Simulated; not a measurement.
# C2H7BSSi: a spread of methods and bases

How do the results and run time of C2H7BSSi respond when the settings are drawn wide?

The runs use an electronic-structure code, Gaussian basis; the settings change from run to run.

**1. The geometry**

An earlier PBE0-D4 in a triple-zeta def2 set relaxation fixed the geometry.

SMILES `[SiH3]CBC=S`, 12 atoms, charge 0, spin multiplicity 1.

Atoms are counted from 1 here; the program's logs count them from 0.

Bond lengths: Si1–C2 1.889 Å, Si1–H6 1.490 Å, Si1–H7 1.484 Å, Si1–H8 1.485 Å, C2–B3 1.550 Å, C2–H9 1.094 Å, C2–H10 1.095 Å, B3–C4 1.539 Å, B3–H11 1.199 Å, C4–S5 1.620 Å, C4–H12 1.090 Å. Angles: C2–Si1–H6 108.6°, C2–Si1–H7 110.9°, C2–Si1–H8 110.8°, H6–Si1–H7 108.4°, H6–Si1–H8 108.6°, H7–Si1–H8 109.5°, Si1–C2–B3 110.5°, Si1–C2–H9 106.5°, Si1–C2–H10 104.8°, B3–C2–H9 114.5°, B3–C2–H10 110.7°, H9–C2–H10 109.4°, C2–B3–C4 122.4°, C2–B3–H11 120.4°, C4–B3–H11 117.1°, B3–C4–S5 105.4°, B3–C4–H12 132.0°, S5–C4–H12 122.6°.

**2. wPBEh/def2-TZVP**

Options: unrestricted orbitals, high accuracy.

File in.yaml:

```yaml
crystal:
  periodic: [false, false, false]
  atoms:
    - {symbol: Si, position_ang: [-1.069621, 0.809329, 1.031967]}
    - {symbol: C, position_ang: [0.623720, 0.016923, 0.762678]}
    - {symbol: B, position_ang: [0.573231, -0.985309, -0.419048]}
    - {symbol: C, position_ang: [0.869616, -0.565731, -1.869683]}
    - {symbol: S, position_ang: [-0.560677, -0.131365, -2.493559]}
    - {symbol: H, position_ang: [-1.049315, 1.546482, 2.326177]}
    - {symbol: H, position_ang: [-1.379396, 1.774777, -0.051351]}
    - {symbol: H, position_ang: [-2.132592, -0.225618, 1.092418]}
    - {symbol: H, position_ang: [1.333680, 0.838862, 0.629467]}
    - {symbol: H, position_ang: [0.841535, -0.502359, 1.701434]}
    - {symbol: H, position_ang: [0.228042, -2.119378, -0.238438]}
    - {symbol: H, position_ang: [1.798678, -0.511711, -2.438062]}
basis:
  gaussian: {orbitals: def2-TZVP}
magnetization: {spin_polarized: true, initial_magnetization: 0}
hamiltonian: {xc: {name: wPBEh}}
accuracy: high
```

Started as:

```console
$ dft run in.yaml --threads 4 --pin off --events-out ev --progress --plain --max-ram 10444MiB
```

Log:

```text
Functional definition: wPBEh
  name "wPBEh"
  cite "Heyd, Scuseria & Ernzerhof, J. Chem. Phys. 118, 8207 (2003) doi:10.1063/1.1564060"
  cite "Krukau, Vydrov, Izmaylov & Scuseria, J. Chem. Phys. 125, 224106 (2006) doi:10.1063/1.2404663"
  cite "Heyd & Scuseria, J. Chem. Phys. 120, 7274 (2004) doi:10.1063/1.1668634"
  cite "Ernzerhof & Perdew, J. Chem. Phys. 109, 3313 (1998) doi:10.1063/1.476928"
  cite "Perdew, Burke & Ernzerhof, Phys. Rev. Lett. 77, 3865 (1996) doi:10.1103/PhysRevLett.77.3865"
  parent pbe
  parameter a = 0.25
  parameter omega = 0.11/bohr
  exchange = wpbe_x - a*pbe_x_sr(omega) + a*exact_x_sr(omega)
  correlation = pbe_c
3855 factors; integrals over basis functions are off by at most 6.4e-9 eV
124 factors; integrals over basis functions are off by at most 1.7e-9 eV
mean field evaluation 1: about -21554.8676 eV, gradient 5.2e1 eV
mean field evaluation 2: about -21524.1897 eV, gradient 8.5e1 eV
mean field evaluation 4: about -21568.0118 eV, gradient 7.7e0 eV
mean field evaluation 8: about -21568.4066 eV, gradient 5.5e-1 eV
mean field evaluation 16: about -21568.4083 eV, gradient 1.5e-4 eV
mean field -21568.40825396 eV, -792.6243837410 hartree, gradient 3.3e-8 eV, S^2 0.000000; 1 other end points of the search recorded, 0 dependent functions left out
reference -21568.40825843 eV, -792.6243839049 hartree; 27, 27 occupied and 182, 182 virtual orbitals, 3855 factors
Total energy: -21568.40825843 eV, -792.6243839049 hartree
```

Wall time 10 s (4 threads of Intel Xeon 6975P-C, shared host); peak memory 1.6 GiB.

⟨S²⟩ 0.000.

**3. BLYP/def2-mTZVP**

This run has multiplicity 3, restricted open-shell orbitals, a grid of angular degree 47, D3(BJ) dispersion.

Edit in.yaml of step 2 so:

```diff
@@ -16,5 +16,4 @@
 basis:
-  gaussian: {orbitals: def2-TZVP}
-magnetization: {spin_polarized: true, initial_magnetization: 0}
-hamiltonian: {xc: {name: wPBEh}}
-accuracy: high
+  gaussian: {orbitals: def2-mTZVP, final_grid: {core_spheres: 20, valence_spheres: 16, degree: 47}}
+magnetization: {spin_polarized: false, initial_magnetization: 2}
+hamiltonian: {xc: {name: BLYP}, dispersion: d3bj}
```

Same command.

Log:

```text
Functional definition: BLYP
  name "BLYP"
  cite "Becke, Phys. Rev. A 38, 3098 (1988) doi:10.1103/PhysRevA.38.3098"
  cite "Lee, Yang & Parr, Phys. Rev. B 37, 785 (1988) doi:10.1103/PhysRevB.37.785"
  parameter beta = 0.0042
  parameter a = 0.04918
  parameter b = 0.132
  parameter c = 0.2533
  parameter d = 0.349
  exchange = b88_x(beta = beta)
  correlation = lyp_c(a = a, b = b, c = c, d = d)
1290 factors; their error is unknown
mean field evaluation 1: about -21550.2095 eV, gradient 9.3e1 eV
mean field evaluation 2: about -21442.6691 eV, gradient 1.8e2 eV
mean field evaluation 4: about -21564.7268 eV, gradient 4.0e1 eV
mean field evaluation 8: about -21573.5362 eV, gradient 4.8e-1 eV
mean field evaluation 16: about -21573.4914 eV, gradient 2.0e-3 eV
mean field evaluation 32: about -21573.3216 eV, gradient 2.2e0 eV
mean field evaluation 64: about -21550.0035 eV, gradient 8.5e1 eV
mean field -21573.49141289 eV, -792.8111863859 hartree, gradient 5.2e-5 eV, S^2 2.000000; 7 other end points of the search recorded, 0 dependent functions left out
reference -21573.49182869 eV, -792.8112016665 hartree; 28, 26 occupied and 94, 96 virtual orbitals, 1290 factors
Total energy: -21574.17516195 eV, -792.8363137006 hartree
```

Wall time 3.3 s (4 threads of Intel Xeon 6975P-C, shared host); peak memory 0.32 GiB.

**4. wPBEh/def2-mTZVP**

Edit in.yaml of step 3 so:

```diff
@@ -16,4 +16,3 @@
 basis:
-  gaussian: {orbitals: def2-mTZVP, final_grid: {core_spheres: 20, valence_spheres: 16, degree: 47}}
-magnetization: {spin_polarized: false, initial_magnetization: 2}
-hamiltonian: {xc: {name: BLYP}, dispersion: d3bj}
+  gaussian: {orbitals: def2-mTZVP}
+hamiltonian: {xc: {name: wPBEh}}
```

Launched as before.

Log:

```text
Functional definition: wPBEh
  name "wPBEh"
  cite "Heyd, Scuseria & Ernzerhof, J. Chem. Phys. 118, 8207 (2003) doi:10.1063/1.1564060"
  cite "Krukau, Vydrov, Izmaylov & Scuseria, J. Chem. Phys. 125, 224106 (2006) doi:10.1063/1.2404663"
  cite "Heyd & Scuseria, J. Chem. Phys. 120, 7274 (2004) doi:10.1063/1.1668634"
  cite "Ernzerhof & Perdew, J. Chem. Phys. 109, 3313 (1998) doi:10.1063/1.476928"
  cite "Perdew, Burke & Ernzerhof, Phys. Rev. Lett. 77, 3865 (1996) doi:10.1103/PhysRevLett.77.3865"
  parent pbe
  parameter a = 0.25
  parameter omega = 0.11/bohr
  exchange = wpbe_x - a*pbe_x_sr(omega) + a*exact_x_sr(omega)
  correlation = pbe_c
1302 factors; their error is unknown
146 factors; integrals over basis functions are off by at most 3.1e-7 eV
mean field evaluation 1: about -21554.5927 eV, gradient 7.2e1 eV
mean field evaluation 2: about -21528.2743 eV, gradient 1.1e2 eV
mean field evaluation 4: about -21567.2191 eV, gradient 1.1e1 eV
mean field evaluation 8: about -21567.5538 eV, gradient 1.4e-1 eV
mean field evaluation 16: about -21567.6609 eV, gradient 2.4e-4 eV
mean field -21567.66087542 eV, -792.5969180860 hartree, gradient 3.8e-5 eV, S^2 0.000000; 0 other end points of the search recorded, 0 dependent functions left out
reference -21567.66092209 eV, -792.5969198013 hartree; 27, 27 occupied and 95, 95 virtual orbitals, 1302 factors
Total energy: -21567.66092209 eV, -792.5969198013 hartree
```

Wall time 0.9 s (4 threads of Intel Xeon 6975P-C, shared host); peak memory 0.27 GiB.

**5. B3LYP5/aug-cc-pVTZ**

Options: finite nuclei, high accuracy.

Edit in.yaml of step 4 so:

```diff
@@ -16,3 +16,5 @@
 basis:
-  gaussian: {orbitals: def2-mTZVP}
-hamiltonian: {xc: {name: wPBEh}}
+  gaussian: {orbitals: aug-cc-pVTZ, nuclear_model: gaussian}
+hamiltonian: {xc: {name: B3LYP5}}
+accuracy: high
+output: {forces: true}
```

Launched as before.

Log:

```text
Functional definition: B3LYP5
  name "B3LYP5"
  cite "Stephens, Devlin, Chabalowski & Frisch, J. Phys. Chem. 98, 11623 (1994) doi:10.1021/j100096a001"
  cite "Becke, Phys. Rev. A 38, 3098 (1988) doi:10.1103/PhysRevA.38.3098"
  cite "Lee, Yang & Parr, Phys. Rev. B 37, 785 (1988) doi:10.1103/PhysRevB.37.785"
  cite "Vosko, Wilk & Nusair, Can. J. Phys. 58, 1200 (1980) doi:10.1139/p80-159"
  parameter a0 = 0.2
  parameter ax = 0.72
  parameter ac = 0.81
  exchange = (1 - a0 - ax)*slater_x + ax*b88_x + a0*exact_x
  correlation = (1 - ac)*vwn5_c + ac*lyp_c
5964 factors; integrals over basis functions are off by at most 3.8e-9 eV
mean field evaluation 1: about -21555.6259 eV, gradient 8.6e1 eV
mean field evaluation 2: about -21467.2075 eV, gradient 1.7e2 eV
mean field evaluation 4: about -21573.5240 eV, gradient 1.2e1 eV
mean field evaluation 8: about -21574.1510 eV, gradient 1.5e0 eV
mean field evaluation 16: about -21574.1575 eV, gradient 3.8e-4 eV
mean field -21574.15745680 eV, -792.8356630483 hartree, gradient 3.5e-8 eV, S^2 0.000000; 0 other end points of the search recorded, 0 dependent functions left out
the calculation of the forces begins
reference -21574.15751310 eV, -792.8356651173 hartree; 27, 27 occupied and 372, 372 virtual orbitals, 5964 factors
Total energy: -21574.15751310 eV, -792.8356651173 hartree
Atom 0 at    -1.069621     0.809329     1.031967 Å, force    -0.241931     0.166756     0.124038 eV/Å
Atom 1 at     0.623720     0.016923     0.762678 Å, force     0.164410    -0.059503     0.063836 eV/Å
Atom 2 at     0.573231    -0.985309    -0.419048 Å, force     0.142576    -0.225832     0.053346 eV/Å
Atom 3 at     0.869616    -0.565731    -1.869683 Å, force     0.402834    -0.140363     0.124426 eV/Å
Atom 4 at    -0.560677    -0.131365    -2.493559 Å, force    -0.438401     0.161096    -0.406073 eV/Å
Atom 5 at    -1.049315     1.546482     2.326177 Å, force    -0.015421    -0.008469    -0.022177 eV/Å
Atom 6 at    -1.379396     1.774777    -0.051351 Å, force    -0.006868    -0.018830     0.042680 eV/Å
Atom 7 at    -2.132592    -0.225618     1.092418 Å, force     0.015283     0.032928     0.005480 eV/Å
Atom 8 at     1.333680     0.838862     0.629467 Å, force    -0.018247    -0.054021     0.020358 eV/Å
Atom 9 at     0.841535    -0.502359     1.701434 Å, force     0.021055     0.035368    -0.048379 eV/Å
Atom 10 at     0.228042    -2.119378    -0.238438 Å, force     0.035526     0.113205    -0.007750 eV/Å
Atom 11 at     1.798678    -0.511711    -2.438062 Å, force    -0.060816    -0.002335     0.050214 eV/Å
Dipole moment:     0.394202    -0.025752     0.114569 e Å
```

It took 45 s on 4 threads of Intel Xeon 6975P-C, shared host; peak memory 6 GiB.

Largest force 0.619 eV/Å, dipole 1.98 D.

**6. wB97X-V/cc-pVDZ**

Options: finite nuclei.

Edit in.yaml of step 5 so:

```diff
@@ -16,5 +16,4 @@
 basis:
-  gaussian: {orbitals: aug-cc-pVTZ, nuclear_model: gaussian}
-hamiltonian: {xc: {name: B3LYP5}}
-accuracy: high
+  gaussian: {orbitals: cc-pVDZ, nuclear_model: gaussian}
+hamiltonian: {xc: {name: wB97X-V}}
 output: {forces: true}
```

Launched as before.

Log:

```text
Functional definition: wB97X-V
  name "wB97X-V"
  cite "Mardirossian & Head-Gordon, Phys. Chem. Chem. Phys. 16, 9904 (2014) doi:10.1039/C3CP54374A"
  cite "Becke, J. Chem. Phys. 107, 8554 (1997) doi:10.1063/1.475007"
  cite "Vydrov & Van Voorhis, J. Chem. Phys. 133, 244103 (2010) doi:10.1063/1.3521275"
  parameter omega = 0.3/bohr
  parameter cx = 0.167
  parameter cx1 = 0.603
  parameter cx2 = 1.194
  parameter css0 = 0.556
  parameter css1 = -0.257
  parameter cos0 = 1.219
  parameter cos1 = -1.850
  parameter b = 6.0
  parameter c = 0.01
  exchange = spin_sum(e_x_unif_sr(omega)*poly(b97_u_x, 1 - cx, cx1, cx2)) + cx*exact_x_sr(omega) + exact_x_lr(omega)
  correlation = spin_sum(e_c_pw_same_spin*poly(b97_u_same, css0, css1))
      + integral(e_c_pw_opposite_spin*poly(b97_u_opposite, cos0, cos1)) + vv10(b, c)
1072 factors; integrals over basis functions are off by at most 1.1e-3 eV
379 factors; integrals over basis functions are off by at most 8.8e-6 eV
mean field evaluation 1: about -21570.4319 eV, gradient 3.0e1 eV
mean field evaluation 2: about -21571.4515 eV, gradient 2.2e1 eV
mean field evaluation 4: about -21572.6891 eV, gradient 2.1e0 eV
mean field evaluation 8: about -21572.8541 eV, gradient 1.1e-1 eV
mean field evaluation 16: about -21572.8541 eV, gradient 2.0e-4 eV
mean field -21572.85413442 eV, -792.7877668341 hartree, gradient 7.4e-5 eV, S^2 0.000000; 0 other end points of the search recorded, 0 dependent functions left out
the calculation of the forces begins
reference -21572.85413247 eV, -792.7877667626 hartree; 27, 27 occupied and 86, 86 virtual orbitals, 1072 factors
Total energy: -21572.85413247 eV, -792.7877667626 hartree
Atom 0 at    -1.069621     0.809329     1.031967 Å, force    -0.114844     0.089582     0.050878 eV/Å
Atom 1 at     0.623720     0.016923     0.762678 Å, force    -0.026481    -0.020864    -0.048242 eV/Å
Atom 2 at     0.573231    -0.985309    -0.419048 Å, force     0.120929    -0.123418     0.244009 eV/Å
Atom 3 at     0.869616    -0.565731    -1.869683 Å, force     0.113197     0.002893    -0.054202 eV/Å
Atom 4 at    -0.560677    -0.131365    -2.493559 Å, force    -0.400797     0.145052    -0.305935 eV/Å
Atom 5 at    -1.049315     1.546482     2.326177 Å, force     0.006450     0.090775     0.174162 eV/Å
Atom 6 at    -1.379396     1.774777    -0.051351 Å, force    -0.041836     0.141430    -0.146370 eV/Å
Atom 7 at    -2.132592    -0.225618     1.092418 Å, force    -0.150176    -0.153596     0.008986 eV/Å
Atom 8 at     1.333680     0.838862     0.629467 Å, force     0.221288     0.246164    -0.052544 eV/Å
Atom 9 at     0.841535    -0.502359     1.701434 Å, force     0.070888    -0.157632     0.277134 eV/Å
Atom 10 at     0.228042    -2.119378    -0.238438 Å, force    -0.095166    -0.279825     0.041923 eV/Å
Atom 11 at     1.798678    -0.511711    -2.438062 Å, force     0.296548     0.019438    -0.189799 eV/Å
Dipole moment:     0.415364    -0.032098     0.120904 e Å
```

It took 3 s on 4 threads of Intel Xeon 6975P-C, shared host; peak memory 0.37 GiB.

Largest force 0.525 eV/Å, dipole 2.08 D.

(Part 1 of 2 ends here.)
